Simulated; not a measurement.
**RuO₂F₂ (triplet): relaxing a cheap start**

Where does this start of RuO₂F₂ (triplet) end when it is relaxed?

Program: an electronic-structure code, Gaussian basis. Level of theory: UKS PBE0/def2-TZVP. These are calculated values, not measurements.

## Step 1: Starting geometry

5 atoms, charge 0, spin multiplicity 3.

Atoms are counted from 1 here; the program's logs count them from 0.

Bond lengths: Ru1–O2 1.598 Å, Ru1–O3 1.697 Å, Ru1–F4 1.850 Å, Ru1–F5 1.850 Å. Angles: O2–Ru1–O3 106.1°, O2–Ru1–F4 125.5°, O2–Ru1–F5 125.5°, O3–Ru1–F4 106.2°, O3–Ru1–F5 106.2°, F4–Ru1–F5 84.6°.

As a file:

| atom | x (Å) | y (Å) | z (Å) |
| --- | --- | --- | --- |
| Ru1 | 0.0533 | 0.0538 | 0.1151 |
| O2 | 0.8945 | 0.9005 | 1.1780 |
| O3 | -0.9634 | -0.9594 | 1.0202 |
| F4 | -0.9937 | 0.7620 | -1.2358 |
| F5 | 0.7684 | -0.9988 | -1.2278 |

The start was built by rule and, where that kept it together, relaxed with GFN2-xTB. Sticks and bond lists go by distance. No spin-orbit coupling is included. Elements past krypton take def2 core potentials.

## Step 2: Relaxation

File in.yaml:

```yaml
crystal:
  periodic: [false, false, false]
  atoms:
    - {symbol: Ru, position_ang: [0.053270, 0.053835, 0.115115]}
    - {symbol: O, position_ang: [0.894504, 0.900536, 1.177986]}
    - {symbol: O, position_ang: [-0.963391, -0.959433, 1.020228]}
    - {symbol: F, position_ang: [-0.993740, 0.762011, -1.235830]}
    - {symbol: F, position_ang: [0.768360, -0.998807, -1.227788]}
basis:
  gaussian: {orbitals: def2-TZVP}
magnetization: {spin_polarized: true, initial_magnetization: 2}
hamiltonian: {xc: pbe0}
relax: {f_tol: 0.004, max_steps: 80}
```

Launch:

```sh
dft run in.yaml --threads 1 --pin off --events-out ev --progress --plain --max-ram 2176MiB
```

Log, cut to the lines that bear on the results:

```text
Functional definition: PBE0
  name "PBE0"
  cite "Adamo & Barone, J. Chem. Phys. 110, 6158 (1999) doi:10.1063/1.478522"
  cite "Perdew, Burke & Ernzerhof, Phys. Rev. Lett. 77, 3865 (1996) doi:10.1103/PhysRevLett.77.3865"
  parent pbe
[...]
992 factors; their error is unknown
[...]
mean field -12103.42027712 eV, -444.7924911913 hartree, gradient 4.2e-5 eV, S^2 2.015525; 0 other end points of the search recorded, 0 dependent functions left out
[...]
reference -12103.42031160 eV, -444.7924924582 hartree; 26, 24 occupied and 138, 140 virtual orbitals, 992 factors
relax step   1: F+E_penalty+E_count = -12103.42027712 eV  Δ(F+E_penalty+E_count) = +0.000e0 eV  max|allowed force component| = 2.142e0 eV/Å  Δτ_max = 0.0000 Å  (48 SCF iters, accepted)
[...]
relax step   5: F+E_penalty+E_count = -12103.62359550 eV  Δ(F+E_penalty+E_count) = -8.358e-4 eV  max|allowed force component| = 6.229e-3 eV/Å  Δτ_max = 0.0063 Å  (53 SCF iters, accepted)
[...]
relax step   6: F+E_penalty+E_count = -12103.62359703 eV  Δ(F+E_penalty+E_count) = -1.529e-6 eV  max|allowed force component| = 1.765e-3 eV/Å  Δτ_max = 0.0003 Å  (36 SCF iters, accepted)
992 factors; their error is unknown
[...]
mean field -12103.62359703 eV, -444.7999630599 hartree, gradient 6.9e-5 eV, S^2 2.030001; 3 other end points of the search recorded, 0 dependent functions left out
[...]
reference -12103.62362852 eV, -444.7999642173 hartree; 26, 24 occupied and 138, 140 virtual orbitals, 992 factors
Total energy: -12103.62362852 eV, -444.7999642173 hartree
Atom 0 at    -0.049629    -0.049287     0.082752 Å, force    -0.001765    -0.001764     0.000544 eV/Å
Atom 1 at     0.918351     0.923720     1.029008 Å, force     0.001331     0.001335     0.000645 eV/Å
Atom 2 at    -1.012148    -1.008101     1.047363 Å, force     0.000139     0.000137    -0.000425 eV/Å
Atom 3 at    -1.000871     0.897298    -1.159051 Å, force    -0.000176     0.000469    -0.000383 eV/Å
Atom 4 at     0.903300    -1.005488    -1.150361 Å, force     0.000471    -0.000178    -0.000380 eV/Å
Dipole moment:    -0.002624    -0.002189     0.095480 e Å
```

Wall time 34 s (1 thread of AMD EPYC 9R45, shared host); peak memory 0.42 GiB.

Step by step:

| step | energy from step 1 (eV) | largest force component (eV/Å) |
| --- | --- | --- |
| 1 | 0.0000 | 2.1416 |
| 2 | -0.1582 | 0.9075 |
| 3 | -0.1967 | 0.8806 |
| 4 | -0.2025 | 0.3288 |
| 5 | -0.2033 | 0.0062 |
| 6 | -0.2033 | 0.0018 |

Distances of close pairs at the start and the end, largest changes first:

| bond | before (Å) | after (Å) | change (Å) |
| --- | --- | --- | --- |
| Ru1–O2 | 1.598 | 1.667 | +0.069 |
| Ru1–O3 | 1.697 | 1.666 | -0.031 |
| Ru1–F5 | 1.850 | 1.828 | -0.022 |
| Ru1–F4 | 1.850 | 1.828 | -0.022 |

Mulliken charges at the end point, from the report:

| atom | value (e) |
| --- | --- |
| Ru1 | 1.73 |
| O2 | -0.45 |
| O3 | -0.45 |
| F4 | -0.41 |
| F5 | -0.41 |

At the end: Bond lengths: Ru1–O2 1.667 Å, Ru1–O3 1.666 Å, Ru1–F4 1.828 Å, Ru1–F5 1.828 Å. Angles: O2–Ru1–O3 110.0°, O2–Ru1–F4 112.7°, O2–Ru1–F5 112.7°, O3–Ru1–F4 113.0°, O3–Ru1–F5 113.0°, F4–Ru1–F5 94.8°.

## Step 3: Results

| quantity | value |
| --- | --- |
| steps | 6 |
| energy gained | 0.203 eV |
| shift from the start (rms) | 0.141 Å |
| total energy | -12103.6236 eV |
| dipole moment | 0.46 D |
| ⟨S²⟩ | 2.030 |

The bonds of the start are those of the end. Ru1–O2 went from 1.598 to 1.667 Å. No vibrations were run, so this is a stationary point, not a proven minimum, and this spin need not be the ground state's.
